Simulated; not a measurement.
# ZnSe: a line through an energy map, part 2 of 2

How does the energy of ZnSe (P4/nmm, No. 129; 8 atoms in the cell) vary with amplitude of mode 8 (123 cm⁻¹), at amplitude of mode 11 (125 cm⁻¹) = −0.098 Å?

DFT LDA+D3(BJ), scalar-relativistic, plane waves, PAW.

### 9 Changed: ecutwfc 200 eV, dr2_threshold 1.0e-06

input.yaml

```yaml
crystal:
  lattice:
    - [0.0, 0.0, -4.8351856355]
    - [3.9550031951, 3.9550031951, 0.0]
    - [3.9550031951, -3.9550031951, 0.0]
  atoms:
    - { symbol: Zn, position: [0.0, 0.5037080861, 0.5022553848] }
    - { symbol: Zn, position: [0.0, -0.0037080861, -0.0022553848] }
    - { symbol: Zn, position: [0.0, 0.5102149214, -0.0116676227] }
    - { symbol: Zn, position: [0.0, -0.0102149214, 0.5116676227] }
    - { symbol: Se, position: [0.6987742972, 0.25, 0.75] }
    - { symbol: Se, position: [0.6987742972, 0.75, 0.25] }
    - { symbol: Se, position: [0.3215351609, 0.75, 0.75] }
    - { symbol: Se, position: [0.2809162447, 0.25, 0.25] }
basis:
  ecutwfc: "200 eV"
kpoints:
  mp_grid: { grid: [6, 6, 6] }
hamiltonian:
  xc: lda
  pseudopotentials: { kind: paw, paw: { folder: soft_1 } }
  dispersion: d3bj
scf:
  occupations: { method: gaussian, width: 0.05 }
  convergence: { dr2_threshold: 1.0e-06 }
output:
  forces: true
  eigenvalues: true
  stress: true
```

On the command line:

```bash
> dft run input.yaml --threads 4 --pin off --max-ram 8192MiB --backend cpu --events-out ev --progress --plain --runs-dir out
```

Log, cut to the lines that bear on the results:

```text
Warning: basis.ecutwfc = 200 eV is below the records' recommended 420 eV, and the density's cutoff is lower with it unless basis.ecutrho_ratio is high enough to keep the records' density cutoff: compare with a run at a higher cutoff
Warning: <dir> the record states the generating functional pbe (its physics header spells it `PBE`), which answers neither for hamiltonian.xc's functional nor for the lda family's — results may be inconsistent (PPs are generated against a specific XC)
[...]
Warning: the engine holds no damping parameters fitted to this dispersion correction and functional, so the run takes those fitted to pbe (hamiltonian.dispersion, under Limitations)
Warning: scf.convergence.dr2_threshold = 1e-6 eV is looser than this run's default, which is 1e-7 eV or tighter. The error in the forces grows as the threshold's square root, so leave the key out unless less accurate forces are enough
Warning: output.stress: scf.convergence.dr2_threshold = 1e-6 eV is looser than the 8e-10 eV advised for a printed stress (1e-10 eV for each atom of the cell: 8). What an SCF threshold leaves in a stress goes as its square root, and in the free energy as the threshold itself, and one [...]
Warning: RAYON_NUM_THREADS=4 ignored (pool sized by the plan → 4); use --threads N
[...]
Pseudopotentials: kind: paw
Pseudopotential: Zn, paw, valence charge 12, recommended cutoff 420 eV (normal), <dir>
Pseudopotential: Se, paw, valence charge 16, recommended cutoff 420 eV (normal), <dir>
Functional definition: SPW92
[...]
Crystal: 8 atoms, lattice volume = 151.264 Å³
Basis set: ecut = 200 eV, 1003 PW (Γ)
Bands: 68, of which v1, the nominal top of the filled ones, is band 56 counted from 1 (55 counted from 0)
Symmetry: 2 space group operations
Space group: P2 (ITA 3), of the structure as read, at distance tolerance 5.3e-5 Å
k-points: 80 of 216 (time reversal used)
[...]
SCF iter   1: F=—  HF=-34490.040598 eV  |F-HF|=—  |Δ(HF+E_count)|=         —  Δρ=3.87e-2  dr2=4.25e0  ethr=3.10e-3  ⟨swp⟩=6.2  Hψ=21147  notcnv=0  defer=26
[...]
SCF iter   8: F=-34483.218366 eV  HF=-34483.218366 eV  |F-HF|=1.23e-7  |Δ(HF+E_count)|=   6.57e-7  Δρ=1.18e-5  dr2=2.21e-7  ethr=8.93e-10  ⟨swp⟩=9.2  Hψ=19833  notcnv=0
[...]
SCF converged after 8 iterations
Free energy (F): -34483.218366 eV
[...]
E sigma→0 (E₀):  -34483.218366 eV
Fermi energy:    9.443891 eV
[...]
--- Forces (eV/Å), atoms counted from 1 ---
  atom   1  Zn    -0.40250862    -0.01074261     0.06219923
  atom   2  Zn     0.40250862     0.01074261     0.06219923
  atom   3  Zn     0.01295028    -0.58230413     0.03896482
  atom   4  Zn    -0.01295028     0.58230413     0.03896482
  atom   5  Se     0.00000000     0.00000000    -0.27846559
  atom   6  Se     0.00000000     0.00000000    -0.27762982
  atom   7  Se     0.00000000     0.00000000     0.48747984
  atom   8  Se     0.00000000     0.00000000    -0.13487391
[...]
--- Stress (GPa, compression-positive) ---
        0.654928      -0.006719       0.000000
       -0.006719      -0.326115       0.000000
        0.000000       0.000000      -1.348614
  P = ⅓ Tr σ = -0.3399 GPa (-3.399 kbar)
--- Band table (eV; the first three rows and the last of 80) ---
[...]
```

Run time: 16 s. Hardware: 4 threads of Arm Neoverse N1, shared host; peak memory 0.5 GiB.

```tsv
run	ending	energy change	pressure (GPa)	gap (eV)	force (eV/Å)	cycles	time
step 8	converged	0	0.0	1.17	0.45	10	59 s
variant	converged	+5.21 eV/atom	-0.3	1.38	0.58	8	16 s
```

Changing the cutoff and convergence setting moves the energy by +5.21 eV/atom, and the pressure goes from 0.0 to -0.3 GPa, the gap on the mesh goes from 1.17 to 1.38 eV and the largest force goes from 0.45 to 0.58 eV/Å. The lower cutoff gives the higher energy: the smaller basis describes the state less well. The log warns that the cutoff is under what these potentials recommend, so the shift is basis error. Cost: 8 SCF cycles against 10, 16 s against 59 s. The variant is not converged in its settings.

### 10 Point (0.000 Å, −0.098 Å)

input.yaml

```yaml
crystal:
  lattice:
    - [0.0, 0.0, -4.8351856355]
    - [3.9550031951, 3.9550031951, 0.0]
    - [3.9550031951, -3.9550031951, 0.0]
  atoms:
    - { symbol: Zn, position: [0.0, 0.5069615037, 0.5069615037] }
    - { symbol: Zn, position: [0.0, -0.0069615037, -0.0069615037] }
    - { symbol: Zn, position: [0.0, 0.5069615037, -0.0069615037] }
    - { symbol: Zn, position: [0.0, -0.0069615037, 0.5069615037] }
    - { symbol: Se, position: [0.6987742972, 0.25, 0.75] }
    - { symbol: Se, position: [0.6987742972, 0.75, 0.25] }
    - { symbol: Se, position: [0.3215351609, 0.75, 0.75] }
    - { symbol: Se, position: [0.2809162447, 0.25, 0.25] }
basis:
  ecutwfc: 520.0
kpoints:
  mp_grid: { grid: [6, 6, 6] }
hamiltonian:
  xc: lda
  pseudopotentials: { kind: paw, paw: { folder: soft_1 } }
  dispersion: d3bj
scf:
  occupations: { method: gaussian, width: 0.05 }
output:
  forces: true
  stress: true
  eigenvalues: true
  write_density: true
  write_potential: true
  elf: true
  volumetric_format: npy
```

On the command line:

```bash
> dft run input.yaml --threads 4 --pin off --max-ram 8192MiB --backend cpu --events-out ev --progress --plain --runs-dir out
```

Log, cut to the lines that bear on the results:

```text
Warning: <dir> the record states the generating functional pbe (its physics header spells it `PBE`), which answers neither for hamiltonian.xc's functional nor for the lda family's — results may be inconsistent (PPs are generated against a specific XC)
[...]
Warning: the engine holds no damping parameters fitted to this dispersion correction and functional, so the run takes those fitted to pbe (hamiltonian.dispersion, under Limitations)
Warning: RAYON_NUM_THREADS=4 ignored (pool sized by the plan → 4); use --threads N
[...]
[... 4 set-up lines as earlier in the session ...]
[...]
Crystal: 8 atoms, lattice volume = 151.264 Å³
Basis set: ecut = 520 eV, 4077 PW (Γ)
Bands: 68, of which v1, the nominal top of the filled ones, is band 56 counted from 1 (55 counted from 0)
Symmetry: 8 space group operations
Space group: P4mm (ITA 99), of the structure as read, at distance tolerance 5.3e-5 Å
k-points: 40 of 216 (time reversal used)
[...]
SCF iter   1: F=—  HF=-34527.197705 eV  |F-HF|=—  |Δ(HF+E_count)|=         —  Δρ=6.71e-2  dr2=7.51e0  ethr=3.10e-3  ⟨swp⟩=6.8  Hψ=11568  notcnv=0  defer=11
[...]
SCF iter  10: F=-34524.937621 eV  HF=-34524.937621 eV  |F-HF|=2.44e-8  |Δ(HF+E_count)|=   1.60e-7  Δρ=4.15e-6  dr2=2.81e-8  ethr=8.93e-11  ⟨swp⟩=15.1  Hψ=25625  notcnv=0
[...]
SCF converged after 10 iterations
Free energy (F): -34524.937621 eV
[...]
E sigma→0 (E₀):  -34524.937621 eV
Fermi energy:    9.682918 eV
[...]
--- Forces (eV/Å), atoms counted from 1 ---
  atom   1  Zn    -0.21169943     0.00000000    -0.00895450
  atom   2  Zn     0.21169943    -0.00000000    -0.00895450
  atom   3  Zn    -0.00000000    -0.21169943    -0.00895450
  atom   4  Zn    -0.00000000     0.21169943    -0.00895450
  atom   5  Se    -0.00000000     0.00000000    -0.00039931
  atom   6  Se    -0.00000000     0.00000000    -0.00039931
  atom   7  Se     0.00000000     0.00000000     0.46341097
  atom   8  Se     0.00000000    -0.00000000    -0.42678099
[...]
--- Stress (GPa, compression-positive) ---
        0.067543      -0.000000       0.000000
       -0.000000       0.067543      -0.000000
        0.000000      -0.000000      -0.119600
  P = ⅓ Tr σ = 0.0052 GPa (0.052 kbar)
--- Band table (eV; the first three rows and the last of 40) ---
[...]
```

Wall time 39 s (4 threads of Arm Neoverse N1, shared host); peak memory 0.8 GiB.

Density in a lattice plane of the grid's cell (edges 5.59 and 5.59 Å, at 0.000 of the third edge), which holds Zn.

Ten even steps from '0' (0.13 e/Å³) to '9' (44.94 e/Å³):
```
520000000002531000000013
000000000000000000000000
000000000000000000000000
000000000000000000000000
000000000000000000000000
000000000000000000000000
000000000000000000000000
000000000000000000000000
520000000002531000000013
941000000014961000000016
310000000001320000000002
000000000000000000000000
000000000000000000000000
000000000000000000000000
000000000000000000000000
000000000000000000000000
000000000000000000000000
000000000000000000000000
310000000001320000000002
941000000014961000000016
```
Columns run along the first of these edges and rows up along the second, over one cell in 24 and 20 even steps from the bottom left corner. Atoms in the plane (fractional): Zn at (0.51, 0.51), Zn at (0.99, 0.99), Zn at (0.51, 0.99), Zn at (0.99, 0.51).

ELF in the same plane.

Ten even steps from '0' (0.00) to '9' (0.45):
```
001234543210000234543200
012345554321012344544321
333456665433333445654433
444677777644444556665544
556777777765555566666555
444677777644444556665544
333456665433333445654433
012345554321012344544321
001234543210000234543200
000234443200000134543100
001334543310000234543200
113346764331112345654321
334468886443333456765433
445789998754444567776544
456899999865445677777654
445789998754444567776544
334468886443333456765433
113346764331112345654321
001334543310000234543200
000234443200000134543100
```
Columns run along the first of these edges and rows up along the second, over one cell in 24 and 20 even steps from the bottom left corner. Atoms in the plane (fractional): Zn at (0.51, 0.51), Zn at (0.99, 0.99), Zn at (0.51, 0.99), Zn at (0.99, 0.51).

Both are smooth fields of the valence electrons: close to the nuclei they are not physical.

Maxima of ELF outside the ion cores: 0.88 beside Se, off the lines to its neighbours, 1.0 Å from Se.

On the map this point reads 67 meV.

### 11 Variant: ecutwfc 33.1 Ry

Changes to input.yaml since step 10:

```diff
@@ -15,3 +15,3 @@
 basis:
-  ecutwfc: 520.0
+  ecutwfc: "33.1 Ry"
 kpoints:
@@ -26,7 +26,3 @@
   forces: true
+  eigenvalues: true
   stress: true
-  eigenvalues: true
-  write_density: true
-  write_potential: true
-  elf: true
-  volumetric_format: npy
```

On the command line:

```bash
> dft run input.yaml --threads 4 --pin off --max-ram 8192MiB --backend cpu --events-out ev --progress --plain --runs-dir out
```

Log, cut to the lines that bear on the results:

```text
Warning: <dir> the record states the generating functional pbe (its physics header spells it `PBE`), which answers neither for hamiltonian.xc's functional nor for the lda family's — results may be inconsistent (PPs are generated against a specific XC)
[...]
Warning: the engine holds no damping parameters fitted to this dispersion correction and functional, so the run takes those fitted to pbe (hamiltonian.dispersion, under Limitations)
Warning: RAYON_NUM_THREADS=4 ignored (pool sized by the plan → 4); use --threads N
[...]
[... 4 set-up lines as earlier in the session ...]
[...]
Crystal: 8 atoms, lattice volume = 151.264 Å³
Basis set: ecut = 450.3484423711014 eV, 3277 PW (Γ)
Bands: 68, of which v1, the nominal top of the filled ones, is band 56 counted from 1 (55 counted from 0)
[... 2 set-up lines as earlier in the session ...]
k-points: 40 of 216 (time reversal used)
[...]
SCF iter   1: F=—  HF=-34527.186099 eV  |F-HF|=—  |Δ(HF+E_count)|=         —  Δρ=6.68e-2  dr2=7.47e0  ethr=3.10e-3  ⟨swp⟩=6.9  Hψ=11598  notcnv=0  defer=13
[...]
SCF iter  10: F=-34524.931907 eV  HF=-34524.931907 eV  |F-HF|=1.97e-8  |Δ(HF+E_count)|=   1.37e-7  Δρ=3.79e-6  dr2=2.32e-8  ethr=8.93e-11  ⟨swp⟩=10.8  Hψ=11697  notcnv=0
[...]
SCF converged after 10 iterations
Free energy (F): -34524.931907 eV
[...]
E sigma→0 (E₀):  -34524.931907 eV
Fermi energy:    9.683328 eV
[...]
--- Forces (eV/Å), atoms counted from 1 ---
  atom   1  Zn    -0.21194417     0.00000000    -0.00896177
  atom   2  Zn     0.21194417    -0.00000000    -0.00896177
  atom   3  Zn    -0.00000000    -0.21194417    -0.00896177
  atom   4  Zn    -0.00000000     0.21194417    -0.00896177
  atom   5  Se    -0.00000000    -0.00000000     0.00091354
  atom   6  Se    -0.00000000    -0.00000000     0.00091354
  atom   7  Se     0.00000000    -0.00000000     0.46205029
  atom   8  Se     0.00000000     0.00000000    -0.42801730
[...]
--- Stress (GPa, compression-positive) ---
        0.074098       0.000000       0.000000
        0.000000       0.074098       0.000000
        0.000000      -0.000000      -0.111537
  P = ⅓ Tr σ = 0.0122 GPa (0.122 kbar)
--- Band table (eV; the first three rows and the last of 40) ---
[...]
```

Wall time 25 s (4 threads of Arm Neoverse N1, shared host); peak memory 0.67 GiB.

```tsv
run	ending	energy change	pressure (GPa)	gap (eV)	force (eV/Å)	cycles	time
step 10	converged	0	0.0	1.17	0.46	10	39 s
variant	converged	+0.7 meV/atom	0.0	1.17	0.46	10	25 s
```

Changing the cutoff moves the energy by +0.7 meV/atom. The lower cutoff gives the higher energy: the smaller basis describes the state less well.

### 12 Results

This closing draws on all 2 parts.

| amplitude of mode 8 (123 cm⁻¹), largest displacement (Å) | step | energy (meV) | slope (meV per Å) | pressure (GPa) | band gap on the k-mesh (eV) | largest force on an atom (eV/Å) |
| --- | --- | --- | --- | --- | --- | --- |
| −0.128 | 3 | 188 | −1924 | 0.54 | 1.145 | 0.70 |
| −0.096 | 5 | 134 | −1418 | 0.30 | 1.154 | 0.58 |
| −0.064 | 7 | 97 | −933 | 0.14 | 1.161 | 0.49 |
| −0.032 | 8 | 74 | −463 | 0.04 | 1.165 | 0.45 |
| 0.000 | 10 | 67 | 0 | 0.01 | 1.167 | 0.46 |
| 0.032 | – | 74 | 463 | 0.04 | 1.165 | 0.45 |
| 0.064 | – | 97 | 933 | 0.14 | 1.161 | 0.49 |
| 0.096 | – | 134 | 1418 | 0.30 | 1.154 | 0.58 |
| 0.128 | – | 188 | 1924 | 0.54 | 1.145 | 0.70 |

Energies count from the relaxed high-symmetry cell. Rows without a step come from runs not printed here or follow by symmetry. Slopes come from the forces (and the stress, where the cell changes), not from differences of energies.

```tsv
run	outcome
step 4, run with mp_grid.grid [3, 3, 3], occupations.method tetrahedron, mixing.algorithm broyden, mixing.beta 0.2, ecutwfc left out, width left out (against step 3)	+8.3 meV/atom; the largest force goes from 0.70 to 0.67 eV/Å
step 6, run with preconditioner local_kerker, chi_scale 0.0 (against step 5)	0.0 meV/atom
step 9, run with ecutwfc 200 eV, dr2_threshold 1.0e-06 (against step 8)	+5.21 eV/atom; the pressure goes from 0.0 to -0.3 GPa; the gap on the mesh goes from 1.17 to 1.38 eV
step 11, run with ecutwfc 33.1 Ry (against step 10)	+0.7 meV/atom
```

In words: The lowest point of the line is at 0.000 Å, 67 meV from the zero. A fit to energies and slopes at the lowest point and its two neighbours puts the minimum at 0.0000 Å, with a curvature of about 14000 meV per Å². The highest point computed, at −0.128 Å, lies 121 meV above the lowest. This is one cut through a surface in two coordinates; the map's lowest point lies off it. A rigid map gives upper bounds: relaxing the other coordinates can only lower a point.

The gaps are Kohn-Sham values of a semilocal functional, not quasiparticle or optical gaps. Such gaps usually fall short of the measured ones.
